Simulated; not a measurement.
# Cs: what changed settings do, part 2 of 2

The task: vary one input for Cs at random, run each variation, and where one fails, undo its changes one group at a time.

DFT PBE, scalar-relativistic, plane waves, PAW for the reference; the trials change it, as their inputs show. Earlier steps stand in the parts before.

These settings were drawn at random to show what each does; none of the numbers is a converged property of the crystal.

The input of step 2, to which the differences refer:

```yaml
crystal:
  lattice:
    - [-3.1284650614, 3.1284650614, 3.1284650614]
    - [3.1284650614, -3.1284650614, 3.1284650614]
    - [3.1284650614, 3.1284650614, -3.1284650614]
  atoms:
    - { symbol: Cs, position: [0.0, 0.0, 0.0] }
basis:
  ecutwfc: 420
kpoints:
  mp_grid: { grid: [4, 4, 4] }
hamiltonian:
  xc: pbe
scf:
  occupations: { method: gaussian, width: 0.1 }
output:
  forces: true
  stress: true
  eigenvalues: true
```

### 12 Trial 8

input.yaml: that of step 2 with these lines changed.

```diff
@@ -12,5 +12,7 @@
 hamiltonian:
-  xc: pbe
+  xc: lda
 scf:
   occupations: { method: gaussian, width: 0.1 }
+  eigensolver: { kind: davidson }
+  max_iter: 52
 output:
```

Run with:

```sh
$ dft run input.yaml --threads 1 --pin off --max-ram 1331MiB --backend cpu --events-out ev --progress --plain --runs-dir out
```

The log of the run (excerpt; [...] marks lines left out):

```text
Warning: RAYON_NUM_THREADS=1 ignored (pool sized by the plan → 1); use --threads N
[...]
Pseudopotentials: kind: paw
Pseudopotential: Cs, paw, valence charge 9, recommended cutoff 420 eV (normal), Cs.paw
Functional definition: SPW92
[...]
Crystal: 1 atoms, lattice volume = 122.477 Å³
Basis set: ecut = 420 eV, 2347 PW (Γ)
Bands: 9, of which v1, the nominal top of the filled ones, is band 5 counted from 1 (4 counted from 0)
Symmetry: 48 space group operations
Space group: Im-3m (ITA 229), of the structure as read, at distance tolerance 5.0e-5 Å
k-points: 8 of 64
[...]
SCF iter   1: F=—  HF=-5504.785779 eV  |F-HF|=—  |Δ(HF+E_count)|=         —  Δρ=1.65e-3  dr2=2.59e-3  ethr=1.77e-3  ⟨swp⟩=13.9  Hψ=529  notcnv=0
[...]
SCF iter   6: F=-5504.785315 eV  HF=-5504.785315 eV  |F-HF|=7.38e-9  |Δ(HF+E_count)|=   2.24e-9  Δρ=2.36e-6  dr2=8.35e-9  ethr=1.89e-10  ⟨swp⟩=4.0  Hψ=145  notcnv=0
[...]
SCF converged after 6 iterations
Free energy (F): -5504.785315 eV
[...]
E sigma→0 (E₀):  -5504.772392 eV
Entropy (-TS):   -0.025847 eV (-25.847 meV/atom)
Fermi energy:    1.753827 eV
[...]
--- Forces (eV/Å), atoms counted from 1 ---
  atom   1  Cs    -0.00000000    -0.00000000     0.00000000
[...]
--- Stress (GPa, compression-positive) ---
       -0.367667      -0.000000       0.000000
        0.000000      -0.367667       0.000000
        0.000000      -0.000000      -0.367667
  P = ⅓ Tr σ = -0.3677 GPa (-3.677 kbar)
--- Band table (eV; the first three rows and the last of 8) ---
  k-point 0: bands = ["-22.1915", "-8.8645", "-8.8645", "-8.8645", "0.1240", "4.1375", "4.1375"]
[...]
```

Run time: 2.3 s. Hardware: 1 thread of an x86-64 CPU, shared host; peak memory 0.31 GiB.

The run converges in 6 SCF iterations on 8 irreducible k-points: pressure -0.37 GPa, no gap on the mesh.

### 13 Trial 9

input.yaml: that of step 2 with these lines changed.

```diff
@@ -9,2 +9,3 @@
   ecutwfc: 420
+  ecutrho_ratio: 5
 kpoints:
@@ -14,3 +15,4 @@
 scf:
-  occupations: { method: gaussian, width: 0.1 }
+  occupations: { method: tetrahedron_uncorrected }
+  max_iter: 100
 output:
```

Run with:

```sh
$ dft run input.yaml --threads 1 --pin off --max-ram 1331MiB --backend cpu --events-out ev --progress --plain --runs-dir out
```

The log of the run (excerpt; [...] marks lines left out):

```text
Warning: RAYON_NUM_THREADS=1 ignored (pool sized by the plan → 1); use --threads N
[...]
Pseudopotentials: kind: paw
Pseudopotential: Cs, paw, valence charge 9, recommended cutoff 420 eV (normal), Cs.paw
Functional definition: PBE
[...]
Crystal: 1 atoms, lattice volume = 122.477 Å³
Basis set: ecut = 420 eV, 2347 PW (Γ), exchange–correlation on 90×90×90 points (8 copies of the dense FFT grid, shifted against one another)
Bands: 9, of which v1, the nominal top of the filled ones, is band 5 counted from 1 (4 counted from 0)
Symmetry: 48 space group operations
Space group: Im-3m (ITA 229), of the structure as read, at distance tolerance 5.0e-5 Å
k-points: 8 of 64
[...]
SCF iter   1: F=—  HF=-5670.648136 eV  |F-HF|=—  |Δ(HF+E_count)|=         —  Δρ=3.90e-4  dr2=2.32e-4  ethr=1.77e-3  ⟨swp⟩=6.2  Hψ=602  notcnv=0
[...]
SCF iter   6: F=-5670.648420 eV  HF=-5670.648420 eV  |F-HF|=2.31e-9  |Δ(HF+E_count)|=   1.14e-7  Δρ=8.10e-7  dr2=1.36e-9  ethr=1.11e-9  ⟨swp⟩=4.0  Hψ=220  notcnv=0
[...]
SCF converged after 6 iterations
Free energy (F): -5670.648420 eV
[...]
E sigma→0 (E₀):  -5670.648420 eV
Entropy (-TS):   -0.000489 eV (-0.489 meV/atom)
Fermi energy:    1.994503 eV
[...]
--- Forces (eV/Å), atoms counted from 1 ---
  atom   1  Cs     0.00000000    -0.00000000     0.00000000
[...]
--- Stress (GPa, compression-positive) ---
       -0.063819       0.000000      -0.000000
        0.000000      -0.063819      -0.000000
        0.000000      -0.000000      -0.063819
  P = ⅓ Tr σ = -0.0638 GPa (-0.638 kbar)
--- Band table (eV; the first three rows and the last of 8) ---
  k-point 0: bands = ["-21.9121", "-8.6666", "-8.6666", "-8.6666", "0.3583", "4.4264", "4.4264", "4.4264", "5.2394"]
[...]
```

Wall time 2.1 s (1 thread of an x86-64 CPU, shared host); peak memory 0.35 GiB.

The run converges in 6 SCF iterations on 8 irreducible k-points: energy 61.0 meV per atom above the reference, pressure -0.06 GPa, no gap on the mesh.

### 14 Summary of the trials

The summary covers parts 1 to 2.

```
trial                                                                                                                      keys drawn  first outcome           set back  last run, energy against the reference (per atom)  its CPU time
    1  the wavefunction cutoff, the SCF limits, the k-points, the occupations, the solver, the functional, the grid and accuracy keys      converged               none                                                n/a         1.3 s
    2                                                                                                   the k-points, the occupations      converged               none                                          -17.6 meV         1.9 s
    3                                                                                                         the structure, the task        refused      the structure                                           0.00 meV         2.4 s
    4                                                                  the wavefunction cutoff, the occupations, the solver, the task      converged               none                                          -34.1 meV         3.7 s
    5                                                                    the structure, the k-points, the occupations, the functional      converged               none                                                n/a         1.6 s
    6                                                                                                                 the occupations        refused    the occupations                                                n/a   under 0.1 s
    7                                          the dispersion correction, the k-points, the solver, the spin settings, the functional        refused  the spin settings                                                n/a         2.7 s
    8                                                                                                      the solver, the functional      converged               none                                                n/a         2.2 s
    9                                                          the SCF limits, the occupations, the density cutoff, the spin settings      converged               none                                           61.0 meV         2.1 s
```

Of the 9 drawn inputs in this table 6 converged at once. Energies (at zero smearing) are compared only where functional, U, dispersion, potentials, charge, fields and number of atoms are the reference's. These settings were drawn at random to show what each does; none of the numbers is a converged property of the crystal.
